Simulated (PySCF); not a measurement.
# From one method to the next for MnH3⁻ (sextet)

Aim: see what other levels and later steps give for MnH3⁻ (sextet).

Program: PySCF 2.14.0. Level of theory: method and basis as typed in the scripts. These are calculated values, not measurements.

1 further run of the same task is left out (it didn't finish).

## 1. Where the work starts

MnH3⁻ (sextet): 4 atoms, charge -1, spin multiplicity 6.

Bond lengths: Mn1–H2 1.768 Å, Mn1–H3 1.768 Å, Mn1–H4 1.768 Å. Angles: H2–Mn1–H3 120.0°, H2–Mn1–H4 120.0°, H3–Mn1–H4 120.0°.

Coordinates:

```xyz
4

Mn    0.0000    0.0000    0.0000
H     1.7676    0.0000    0.0000
H    -0.8838    1.5308    0.0000
H    -0.8838   -1.5308    0.0000
```

## 2. Base script

Contents of input.py:

```python
from pyscf import gto, scf

mol = gto.M(
    atom='Mn 0 0 0; H 1.7676 0 0; H -0.8838 1.5308 0; H -0.8838 -1.5308 0',
    basis='lanl2dz',
    ecp={'Mn': 'lanl2dz'},
    charge=-1,
    spin=5,
    verbose=4,
)
mf = scf.UHF(mol)
mf = mf.density_fit(auxbasis='def2-universal-jkfit')
mf.level_shift = 0.3
mf.kernel()
mf.nuc_grad_method().kernel()
mf.dip_moment()
print('orbital energies (hartree):', [e[max(0, n-3):n+3].round(4) for e, n in zip(mf.mo_energy, mol.nelec)])
```

Launch:

```
$ OMP_NUM_THREADS=1 python input.py
```

The log of the run:

```text
PySCF version 2.14.0

[INPUT] verbose = 4
[INPUT] num. atoms = 4
[INPUT] num. electrons = 19
[INPUT] charge = -1
[INPUT] spin (= nelec alpha-beta = 2S) = 5
[INPUT] symmetry False subgroup None
[INPUT] Mole.unit = angstrom
[INPUT] Symbol           X                Y                Z      unit          X                Y                Z       unit  Magmom
[INPUT]  1 Mn     0.000000000000   0.000000000000   0.000000000000 AA    0.000000000000   0.000000000000   0.000000000000 Bohr   0.0
[INPUT]  2 H      1.767600000000   0.000000000000   0.000000000000 AA    3.340279897781   0.000000000000   0.000000000000 Bohr   0.0
[INPUT]  3 H     -0.883800000000   1.530800000000   0.000000000000 AA   -1.670139948891   2.892792751484   0.000000000000 Bohr   0.0
[INPUT]  4 H     -0.883800000000  -1.530800000000   0.000000000000 AA   -1.670139948891  -2.892792751484   0.000000000000 Bohr   0.0

nuclear repulsion = 13.9903978800661
number of shells = 13
number of NR pGTOs = 57
number of NR cGTOs = 28
basis = lanl2dz
ecp = {'Mn': 'lanl2dz'}

******** <class 'pyscf.df.df_jk.DFUHF'> ********
method = DFUHF
initial guess = minao
damping factor = 0
level_shift factor = 0.3
DIIS = <class 'pyscf.scf.diis.CDIIS'>
diis_start_cycle = 1
diis_space = 8
diis_damp = 0
SCF conv_tol = 1e-09
SCF conv_tol_grad = None
SCF max_cycles = 50
direct_scf = False
number electrons alpha = 12  beta = 7
Set gradient conv threshold to 3.16228e-05
******** <class 'pyscf.df.df.DF'> ********
auxbasis = def2-universal-jkfit
init E= -101.292156005802
[... the frontier-level lines of each cycle are left out ...]

cycle= 1 E= -96.8198356690609  delta_E= 4.47  |g|= 1.76  |ddm|= 5.85

cycle= 2 E= -100.072471010197  delta_E= -3.25  |g|= 1.64  |ddm|= 6.25
cycle= 3 E= -102.203330221038  delta_E= -2.13  |g|= 1.64  |ddm|= 1.23
cycle= 4 E= -102.791185122237  delta_E= -0.588  |g|= 1.51  |ddm|= 0.286
cycle= 5 E= -104.119782110192  delta_E= -1.33  |g|= 0.899  |ddm|= 0.769
cycle= 6 E= -104.742591535077  delta_E= -0.623  |g|= 0.358  |ddm|= 0.712
cycle= 7 E= -104.889369130106  delta_E= -0.147  |g|= 0.136  |ddm|= 0.366
cycle= 8 E= -104.913798665321  delta_E= -0.0244  |g|= 0.0536  |ddm|= 0.155
cycle= 9 E= -104.917991492136  delta_E= -0.00419  |g|= 0.0186  |ddm|= 0.0689
cycle= 10 E= -104.918656209384  delta_E= -0.000665  |g|= 0.00722  |ddm|= 0.028
cycle= 11 E= -104.918795889293  delta_E= -0.00014  |g|= 0.00319  |ddm|= 0.015
cycle= 12 E= -104.918826201942  delta_E= -3.03e-05  |g|= 0.00164  |ddm|= 0.00814
cycle= 13 E= -104.918834303837  delta_E= -8.1e-06  |g|= 0.00077  |ddm|= 0.00491
cycle= 14 E= -104.918836049958  delta_E= -1.75e-06  |g|= 0.000389  |ddm|= 0.00259
cycle= 15 E= -104.918836445104  delta_E= -3.95e-07  |g|= 0.000185  |ddm|= 0.00125
cycle= 16 E= -104.918836533594  delta_E= -8.85e-08  |g|= 9.76e-05  |ddm|= 0.000524
cycle= 17 E= -104.918836564433  delta_E= -3.08e-08  |g|= 4.77e-05  |ddm|= 0.000299
cycle= 18 E= -104.918836571987  delta_E= -7.55e-09  |g|= 2.65e-05  |ddm|= 0.000146
cycle= 19 E= -104.918836574501  delta_E= -2.51e-09  |g|= 1.34e-05  |ddm|= 9.2e-05
cycle= 20 E= -104.918836575144  delta_E= -6.43e-10  |g|= 7.06e-06  |ddm|= 4.54e-05
Extra cycle  E= -104.918836575339  delta_E= -1.95e-10  |g|= 3.12e-06  |ddm|= 2.91e-05
converged SCF energy = -104.918836575339  <S^2> = 8.7833015  2S+1 = 6.0110903

******** <class 'pyscf.df.grad.uhf.Gradients'> for <class 'pyscf.df.df_jk.DFUHF'> ********
unit = Eh/Bohr
--------------- DFUHF gradients ---------------
         x                y                z
0 Mn     0.0000017857    -0.0000000000    -0.0000000000
1 H    -0.0159753048     0.0000000000    -0.0000000000
2 H     0.0079867595    -0.0138331853     0.0000000000
3 H     0.0079867595     0.0138331853     0.0000000000
----------------------------------------------

WARN: System has nonzero charge -1; the dipole moment is origin-dependent.
Location of origin: [0. 0. 0.]

Dipole moment(X, Y, Z, Debye):  0.00000,  0.00000, -0.00000
orbital energies (hartree): [array([-0.2386, -0.1273, -0.1273,  0.1609,  0.1939,  0.1939]), array([-0.2391, -0.1743, -0.1743,  0.1639,  0.1909,  0.1909])]
```

Run time: 1.9 s. Hardware: 1 thread of Arm Neoverse N1, shared host; peak memory 0.13 GiB.

In short: E(SCF) = -104.918837 Eh, ⟨S²⟩ = 8.783.

The dipole of an ion depends on the origin. No search for the lowest state was made; open d or f shells can end in a higher solution. The sextet is typed in the script; nothing here shows that it is the ground state.

## 3. CISD

Edit 1 changes step after the SCF: gradient → cisd.

Changes to input.py since step 2:

```diff
@@ -1,2 +1,2 @@
-from pyscf import gto, scf
+from pyscf import gto, scf, ci
 
@@ -14,3 +14,3 @@
 mf.kernel()
-mf.nuc_grad_method().kernel()
+ci.CISD(mf).kernel()
 mf.dip_moment()
```

Launch:

```
$ OMP_NUM_THREADS=1 python input.py
```

The log of the run:

```text
PySCF version 2.14.0

[INPUT] verbose = 4
[INPUT] num. atoms = 4
[INPUT] num. electrons = 19
[INPUT] charge = -1
[INPUT] spin (= nelec alpha-beta = 2S) = 5
[INPUT] symmetry False subgroup None
[INPUT] Mole.unit = angstrom
[INPUT] Symbol           X                Y                Z      unit          X                Y                Z       unit  Magmom
[INPUT]  1 Mn     0.000000000000   0.000000000000   0.000000000000 AA    0.000000000000   0.000000000000   0.000000000000 Bohr   0.0
[INPUT]  2 H      1.767600000000   0.000000000000   0.000000000000 AA    3.340279897781   0.000000000000   0.000000000000 Bohr   0.0
[INPUT]  3 H     -0.883800000000   1.530800000000   0.000000000000 AA   -1.670139948891   2.892792751484   0.000000000000 Bohr   0.0
[INPUT]  4 H     -0.883800000000  -1.530800000000   0.000000000000 AA   -1.670139948891  -2.892792751484   0.000000000000 Bohr   0.0

nuclear repulsion = 13.9903978800661
number of shells = 13
number of NR pGTOs = 57
number of NR cGTOs = 28
basis = lanl2dz
ecp = {'Mn': 'lanl2dz'}

******** <class 'pyscf.df.df_jk.DFUHF'> ********
method = DFUHF
initial guess = minao
damping factor = 0
level_shift factor = 0.3
DIIS = <class 'pyscf.scf.diis.CDIIS'>
diis_start_cycle = 1
diis_space = 8
diis_damp = 0
SCF conv_tol = 1e-09
SCF conv_tol_grad = None
SCF max_cycles = 50
direct_scf = False
number electrons alpha = 12  beta = 7
Set gradient conv threshold to 3.16228e-05
******** <class 'pyscf.df.df.DF'> ********
auxbasis = def2-universal-jkfit
init E= -101.292156005802
[... the frontier-level lines of each cycle are left out ...]

cycle= 1 E= -96.8198356690609  delta_E= 4.47  |g|= 1.76  |ddm|= 5.85

cycle= 2 E= -100.072471010197  delta_E= -3.25  |g|= 1.64  |ddm|= 6.25
cycle= 3 E= -102.203330221038  delta_E= -2.13  |g|= 1.64  |ddm|= 1.23
cycle= 4 E= -102.791185122237  delta_E= -0.588  |g|= 1.51  |ddm|= 0.286
cycle= 5 E= -104.119782110192  delta_E= -1.33  |g|= 0.899  |ddm|= 0.769
cycle= 6 E= -104.742591535077  delta_E= -0.623  |g|= 0.358  |ddm|= 0.712
cycle= 7 E= -104.889369130106  delta_E= -0.147  |g|= 0.136  |ddm|= 0.366
cycle= 8 E= -104.913798665321  delta_E= -0.0244  |g|= 0.0536  |ddm|= 0.155
cycle= 9 E= -104.917991492136  delta_E= -0.00419  |g|= 0.0186  |ddm|= 0.0689
cycle= 10 E= -104.918656209384  delta_E= -0.000665  |g|= 0.00722  |ddm|= 0.028
cycle= 11 E= -104.918795889293  delta_E= -0.00014  |g|= 0.00319  |ddm|= 0.015
cycle= 12 E= -104.918826201942  delta_E= -3.03e-05  |g|= 0.00164  |ddm|= 0.00814
cycle= 13 E= -104.918834303837  delta_E= -8.1e-06  |g|= 0.00077  |ddm|= 0.00491
cycle= 14 E= -104.918836049958  delta_E= -1.75e-06  |g|= 0.000389  |ddm|= 0.00259
cycle= 15 E= -104.918836445104  delta_E= -3.95e-07  |g|= 0.000185  |ddm|= 0.00125
cycle= 16 E= -104.918836533594  delta_E= -8.85e-08  |g|= 9.76e-05  |ddm|= 0.000524
cycle= 17 E= -104.918836564433  delta_E= -3.08e-08  |g|= 4.77e-05  |ddm|= 0.000299
cycle= 18 E= -104.918836571987  delta_E= -7.55e-09  |g|= 2.65e-05  |ddm|= 0.000146
cycle= 19 E= -104.918836574501  delta_E= -2.51e-09  |g|= 1.34e-05  |ddm|= 9.2e-05
cycle= 20 E= -104.918836575144  delta_E= -6.43e-10  |g|= 7.06e-06  |ddm|= 4.54e-05
Extra cycle  E= -104.918836575339  delta_E= -1.95e-10  |g|= 3.12e-06  |ddm|= 2.91e-05
converged SCF energy = -104.918836575339  <S^2> = 8.7833015  2S+1 = 6.0110903

WARN: DF-UCISD for DFHF method <pyscf.df.df_jk.DFUHF object> is not available. Normal UCISD method is called.

******** <class 'pyscf.ci.ucisd.UCISD'> ********
CISD nocc = (np.int64(12), np.int64(7)), nmo = (28, 28)
max_cycle = 50
direct = 0
conv_tol = 1e-09
max_cycle = 50
max_space = 12
lindep = 0
nroots = 1
Init t2, MP2 energy = -0.106803480722801
UCISD converged
E(UCISD) = -105.0482322674447  E_corr = -0.1293956921059795

WARN: System has nonzero charge -1; the dipole moment is origin-dependent.
Location of origin: [0. 0. 0.]

Dipole moment(X, Y, Z, Debye):  0.00000,  0.00000, -0.00000
orbital energies (hartree): [array([-0.2386, -0.1273, -0.1273,  0.1609,  0.1939,  0.1939]), array([-0.2391, -0.1743, -0.1743,  0.1639,  0.1909,  0.1909])]
```

It took 2.2 s on 1 thread of Arm Neoverse N1, shared host.

Result: E(SCF) = -104.918837 Eh (no change), E(CISD) − E(SCF) = -0.12940 Eh, ⟨S²⟩ = 8.783.

## 4. B3pw91 (UKS)

Edit 2 changes functional: none (Hartree–Fock) → b3pw91; SCF type: UHF → UKS; step after the SCF: gradient → analyze.

Changes to input.py since step 2:

```diff
@@ -1,2 +1,2 @@
-from pyscf import gto, scf
+from pyscf import gto, dft
 
@@ -10,3 +10,3 @@
 )
-mf = scf.UHF(mol)
+mf = dft.UKS(mol, xc='b3pw91')
 mf = mf.density_fit(auxbasis='def2-universal-jkfit')
@@ -14,3 +14,3 @@
 mf.kernel()
-mf.nuc_grad_method().kernel()
+mf.mulliken_pop()
 mf.dip_moment()
```

Launch:

```
$ OMP_NUM_THREADS=1 python input.py
```

The log of the run:

```text
PySCF version 2.14.0

[INPUT] verbose = 4
[INPUT] num. atoms = 4
[INPUT] num. electrons = 19
[INPUT] charge = -1
[INPUT] spin (= nelec alpha-beta = 2S) = 5
[INPUT] symmetry False subgroup None
[INPUT] Mole.unit = angstrom
[INPUT] Symbol           X                Y                Z      unit          X                Y                Z       unit  Magmom
[INPUT]  1 Mn     0.000000000000   0.000000000000   0.000000000000 AA    0.000000000000   0.000000000000   0.000000000000 Bohr   0.0
[INPUT]  2 H      1.767600000000   0.000000000000   0.000000000000 AA    3.340279897781   0.000000000000   0.000000000000 Bohr   0.0
[INPUT]  3 H     -0.883800000000   1.530800000000   0.000000000000 AA   -1.670139948891   2.892792751484   0.000000000000 Bohr   0.0
[INPUT]  4 H     -0.883800000000  -1.530800000000   0.000000000000 AA   -1.670139948891  -2.892792751484   0.000000000000 Bohr   0.0

nuclear repulsion = 13.9903978800661
number of shells = 13
number of NR pGTOs = 57
number of NR cGTOs = 28
basis = lanl2dz
ecp = {'Mn': 'lanl2dz'}

******** <class 'pyscf.df.df_jk.DFUKS'> ********
method = DFUKS
initial guess = minao
damping factor = 0
level_shift factor = 0.3
DIIS = <class 'pyscf.scf.diis.CDIIS'>
diis_start_cycle = 1
diis_space = 8
diis_damp = 0
SCF conv_tol = 1e-09
SCF conv_tol_grad = None
SCF max_cycles = 50
direct_scf = False
number electrons alpha = 12  beta = 7
XC library pyscf.dft.libxc version 7.0.0
    S. Lehtola, C. Steigemann, M. J.T. Oliveira, and M. A.L. Marques.,  SoftwareX 7, 1–5 (2018)
XC functionals = b3pw91
    A. D. Becke.,  J. Chem. Phys. 98, 5648 (1993)
radial grids:
    Treutler-Ahlrichs [JCP 102, 346 (1995); DOI:10.1063/1.469408] (M4) radial grids

becke partition: Becke, JCP 88, 2547 (1988); DOI:10.1063/1.454033
pruning grids: <function nwchem_prune>
grids dens level: 3
symmetrized grids: False
atomic radii adjust function: <function treutler_atomic_radii_adjust>
small_rho_cutoff = 0
Set gradient conv threshold to 3.16228e-05
tot grids = 50328
******** <class 'pyscf.df.df.DF'> ********
auxbasis = def2-universal-jkfit
init E= -103.085452583124
[... the frontier-level lines of each cycle are left out ...]

cycle= 1 E= -97.1589013257554  delta_E= 5.93  |g|=    2  |ddm|= 5.62

cycle= 2 E= -100.55846203958  delta_E= -3.4  |g|= 1.59  |ddm|= 6.14
cycle= 3 E= -103.681841221591  delta_E= -3.12  |g|= 1.55  |ddm|= 1.76
cycle= 4 E= -104.571159969654  delta_E= -0.889  |g|= 1.17  |ddm|= 0.469
cycle= 5 E= -105.497334234542  delta_E= -0.926  |g|= 0.362  |ddm|= 1.09
cycle= 6 E= -105.489220147279  delta_E= 0.00811  |g|= 0.582  |ddm|= 0.463
cycle= 7 E= -105.439071588249  delta_E= 0.0501  |g|= 0.691  |ddm|= 0.226
cycle= 8 E= -105.483170110074  delta_E= -0.0441  |g|= 0.627  |ddm|= 0.118
cycle= 9 E= -105.647951426929  delta_E= -0.165  |g|= 0.306  |ddm|= 0.328
cycle= 10 E= -105.706818823977  delta_E= -0.0589  |g|= 0.103  |ddm|= 0.279
[... 6 lines of further cycles left out ...]
cycle= 17 E= -105.720850859252  delta_E= -5.97e-06  |g|= 0.000805  |ddm|= 0.00391
cycle= 18 E= -105.720852957568  delta_E= -2.1e-06  |g|= 0.000496  |ddm|= 0.00233
cycle= 19 E= -105.720853725009  delta_E= -7.67e-07  |g|= 0.000305  |ddm|= 0.00146
cycle= 20 E= -105.720854002575  delta_E= -2.78e-07  |g|= 0.000194  |ddm|= 0.000896
cycle= 21 E= -105.720854107043  delta_E= -1.04e-07  |g|= 0.000118  |ddm|= 0.000553
cycle= 22 E= -105.720854146112  delta_E= -3.91e-08  |g|= 7.18e-05  |ddm|= 0.00034
cycle= 23 E= -105.720854160847  delta_E= -1.47e-08  |g|= 4.44e-05  |ddm|= 0.00021
cycle= 24 E= -105.720854166545  delta_E= -5.7e-09  |g|= 2.66e-05  |ddm|= 0.000131
cycle= 25 E= -105.720854168705  delta_E= -2.16e-09  |g|= 1.61e-05  |ddm|= 8.13e-05
cycle= 26 E= -105.720854169522  delta_E= -8.17e-10  |g|= 9.88e-06  |ddm|= 5.06e-05
Extra cycle  E= -105.720854169975  delta_E= -4.53e-10  |g|= 7.36e-06  |ddm|= 6.93e-05
converged SCF energy = -105.720854169975  <S^2> = 8.772093  2S+1 = 6.0073598
 ** Mulliken pop       alpha | beta **
pop of  0 Mn 3s        0.99734 | 1.00183
pop of  0 Mn 4s        0.32761 | 0.23526
pop of  0 Mn 5s        0.24182 | 0.17112
pop of  0 Mn 3px       0.99996 | 0.99907
pop of  0 Mn 3py       0.99996 | 0.99907
pop of  0 Mn 3pz       0.99852 | 0.99784
pop of  0 Mn 4px       0.30576 | 0.16423
pop of  0 Mn 4py       0.30576 | 0.16423
pop of  0 Mn 4pz       0.00161 | 0.00238
pop of  0 Mn 5px       0.05272 | 0.02223
pop of  0 Mn 5py       0.05272 | 0.02224
pop of  0 Mn 5pz      -0.00013 | -0.00023
pop of  0 Mn 3dxy      0.84393 | 0.07870
pop of  0 Mn 3dyz      0.86125 | 0.00000
pop of  0 Mn 3dz^2     0.84141 | 0.02320
pop of  0 Mn 3dxz      0.86125 | 0.00000
pop of  0 Mn 3dx2-y2    0.84393 | 0.07870
pop of  0 Mn 4dxy      0.14497 | 0.06755
pop of  0 Mn 4dyz      0.13875 | 0.00000
pop of  0 Mn 4dz^2     0.14485 | 0.02360
pop of  0 Mn 4dxz      0.13875 | 0.00000
pop of  0 Mn 4dx2-y2    0.14498 | 0.06756
pop of  1 H 1s        0.20525 | 0.22743
pop of  1 H 2s        0.37884 | 0.39971
pop of  2 H 1s        0.20525 | 0.22742
pop of  2 H 2s        0.37884 | 0.39971
pop of  3 H 1s        0.20525 | 0.22742
pop of  3 H 2s        0.37884 | 0.39971
In total            12.00000 | 7.00000
 ** Mulliken atomic charges   ( Nelec_alpha | Nelec_beta ) **
charge of  0Mn =     -0.36634  (    10.24775      5.11859 )
charge of  1H =     -0.21122  (     0.58408      0.62714 )
charge of  2H =     -0.21122  (     0.58408      0.62714 )
charge of  3H =     -0.21122  (     0.58408      0.62714 )

WARN: System has nonzero charge -1; the dipole moment is origin-dependent.
Location of origin: [0. 0. 0.]

Dipole moment(X, Y, Z, Debye):  0.00001, -0.00000,  0.00000
orbital energies (hartree): [array([-0.1151, -0.0246, -0.0246,  0.1195,  0.1555,  0.1555]), array([-0.1135, -0.0632, -0.0632,  0.1301,  0.1377,  0.1378])]
```

Run time: 7.3 s. Hardware: 1 thread of Arm Neoverse N1, shared host; peak memory 0.18 GiB.

Result: E(SCF) = -105.720854 Eh, ⟨S²⟩ = 8.772.

## 5. Population analysis

Edit 3 changes step after the SCF: gradient → analyze.

Changes to input.py since step 2:

```diff
@@ -14,3 +14,3 @@
 mf.kernel()
-mf.nuc_grad_method().kernel()
+mf.mulliken_pop()
 mf.dip_moment()
```

Launch:

```
$ OMP_NUM_THREADS=1 python input.py
```

The log of the run:

```text
PySCF version 2.14.0

[INPUT] verbose = 4
[INPUT] num. atoms = 4
[INPUT] num. electrons = 19
[INPUT] charge = -1
[INPUT] spin (= nelec alpha-beta = 2S) = 5
[INPUT] symmetry False subgroup None
[INPUT] Mole.unit = angstrom
[INPUT] Symbol           X                Y                Z      unit          X                Y                Z       unit  Magmom
[INPUT]  1 Mn     0.000000000000   0.000000000000   0.000000000000 AA    0.000000000000   0.000000000000   0.000000000000 Bohr   0.0
[INPUT]  2 H      1.767600000000   0.000000000000   0.000000000000 AA    3.340279897781   0.000000000000   0.000000000000 Bohr   0.0
[INPUT]  3 H     -0.883800000000   1.530800000000   0.000000000000 AA   -1.670139948891   2.892792751484   0.000000000000 Bohr   0.0
[INPUT]  4 H     -0.883800000000  -1.530800000000   0.000000000000 AA   -1.670139948891  -2.892792751484   0.000000000000 Bohr   0.0

nuclear repulsion = 13.9903978800661
number of shells = 13
number of NR pGTOs = 57
number of NR cGTOs = 28
basis = lanl2dz
ecp = {'Mn': 'lanl2dz'}

******** <class 'pyscf.df.df_jk.DFUHF'> ********
method = DFUHF
initial guess = minao
damping factor = 0
level_shift factor = 0.3
DIIS = <class 'pyscf.scf.diis.CDIIS'>
diis_start_cycle = 1
diis_space = 8
diis_damp = 0
SCF conv_tol = 1e-09
SCF conv_tol_grad = None
SCF max_cycles = 50
direct_scf = False
number electrons alpha = 12  beta = 7
Set gradient conv threshold to 3.16228e-05
******** <class 'pyscf.df.df.DF'> ********
auxbasis = def2-universal-jkfit
init E= -101.292156005802
[... the frontier-level lines of each cycle are left out ...]

cycle= 1 E= -96.8198356690609  delta_E= 4.47  |g|= 1.76  |ddm|= 5.85

cycle= 2 E= -100.072471010197  delta_E= -3.25  |g|= 1.64  |ddm|= 6.25
cycle= 3 E= -102.203330221038  delta_E= -2.13  |g|= 1.64  |ddm|= 1.23
cycle= 4 E= -102.791185122237  delta_E= -0.588  |g|= 1.51  |ddm|= 0.286
cycle= 5 E= -104.119782110192  delta_E= -1.33  |g|= 0.899  |ddm|= 0.769
cycle= 6 E= -104.742591535077  delta_E= -0.623  |g|= 0.358  |ddm|= 0.712
cycle= 7 E= -104.889369130106  delta_E= -0.147  |g|= 0.136  |ddm|= 0.366
cycle= 8 E= -104.913798665321  delta_E= -0.0244  |g|= 0.0536  |ddm|= 0.155
cycle= 9 E= -104.917991492136  delta_E= -0.00419  |g|= 0.0186  |ddm|= 0.0689
cycle= 10 E= -104.918656209384  delta_E= -0.000665  |g|= 0.00722  |ddm|= 0.028
cycle= 11 E= -104.918795889293  delta_E= -0.00014  |g|= 0.00319  |ddm|= 0.015
cycle= 12 E= -104.918826201942  delta_E= -3.03e-05  |g|= 0.00164  |ddm|= 0.00814
cycle= 13 E= -104.918834303837  delta_E= -8.1e-06  |g|= 0.00077  |ddm|= 0.00491
cycle= 14 E= -104.918836049958  delta_E= -1.75e-06  |g|= 0.000389  |ddm|= 0.00259
cycle= 15 E= -104.918836445104  delta_E= -3.95e-07  |g|= 0.000185  |ddm|= 0.00125
cycle= 16 E= -104.918836533594  delta_E= -8.85e-08  |g|= 9.76e-05  |ddm|= 0.000524
cycle= 17 E= -104.918836564433  delta_E= -3.08e-08  |g|= 4.77e-05  |ddm|= 0.000299
cycle= 18 E= -104.918836571987  delta_E= -7.55e-09  |g|= 2.65e-05  |ddm|= 0.000146
cycle= 19 E= -104.918836574501  delta_E= -2.51e-09  |g|= 1.34e-05  |ddm|= 9.2e-05
cycle= 20 E= -104.918836575144  delta_E= -6.43e-10  |g|= 7.06e-06  |ddm|= 4.54e-05
Extra cycle  E= -104.918836575339  delta_E= -1.95e-10  |g|= 3.12e-06  |ddm|= 2.91e-05
converged SCF energy = -104.918836575339  <S^2> = 8.7833015  2S+1 = 6.0110903
 ** Mulliken pop       alpha | beta **
pop of  0 Mn 3s        0.99575 | 0.99909
pop of  0 Mn 4s        0.29241 | 0.20799
pop of  0 Mn 5s        0.22298 | 0.14850
pop of  0 Mn 3px       1.00007 | 0.99941
pop of  0 Mn 3py       1.00007 | 0.99941
pop of  0 Mn 3pz       0.99858 | 0.99793
pop of  0 Mn 4px       0.30054 | 0.17997
pop of  0 Mn 4py       0.30054 | 0.17997
pop of  0 Mn 4pz       0.00154 | 0.00229
pop of  0 Mn 5px       0.03817 | 0.02004
pop of  0 Mn 5py       0.03817 | 0.02004
pop of  0 Mn 5pz      -0.00011 | -0.00022
pop of  0 Mn 3dxy      0.88134 | 0.01754
pop of  0 Mn 3dyz      0.88694 | 0.00000
pop of  0 Mn 3dz^2     0.87431 | 0.00676
pop of  0 Mn 3dxz      0.88694 | 0.00000
pop of  0 Mn 3dx2-y2    0.88134 | 0.01754
pop of  0 Mn 4dxy      0.12267 | 0.04350
pop of  0 Mn 4dyz      0.11306 | 0.00000
pop of  0 Mn 4dz^2     0.12292 | 0.01694
pop of  0 Mn 4dxz      0.11306 | 0.00000
pop of  0 Mn 4dx2-y2    0.12267 | 0.04351
pop of  1 H 1s        0.19202 | 0.23525
pop of  1 H 2s        0.41000 | 0.46468
pop of  2 H 1s        0.19201 | 0.23525
pop of  2 H 2s        0.41000 | 0.46468
pop of  3 H 1s        0.19201 | 0.23525
pop of  3 H 2s        0.41000 | 0.46468
In total            12.00000 | 7.00000
 ** Mulliken atomic charges   ( Nelec_alpha | Nelec_beta ) **
charge of  0Mn =     -0.09418  (    10.19397      4.90021 )
charge of  1H =     -0.30194  (     0.60201      0.69993 )
charge of  2H =     -0.30194  (     0.60201      0.69993 )
charge of  3H =     -0.30194  (     0.60201      0.69993 )

WARN: System has nonzero charge -1; the dipole moment is origin-dependent.
Location of origin: [0. 0. 0.]

Dipole moment(X, Y, Z, Debye):  0.00000,  0.00000, -0.00000
orbital energies (hartree): [array([-0.2386, -0.1273, -0.1273,  0.1609,  0.1939,  0.1939]), array([-0.2391, -0.1743, -0.1743,  0.1639,  0.1909,  0.1909])]
```

It took 1.3 s on 1 thread of Arm Neoverse N1, shared host.

This run: E(SCF) = -104.918837 Eh (no change), ⟨S²⟩ = 8.783.

(Part 1 of 2 ends here.)
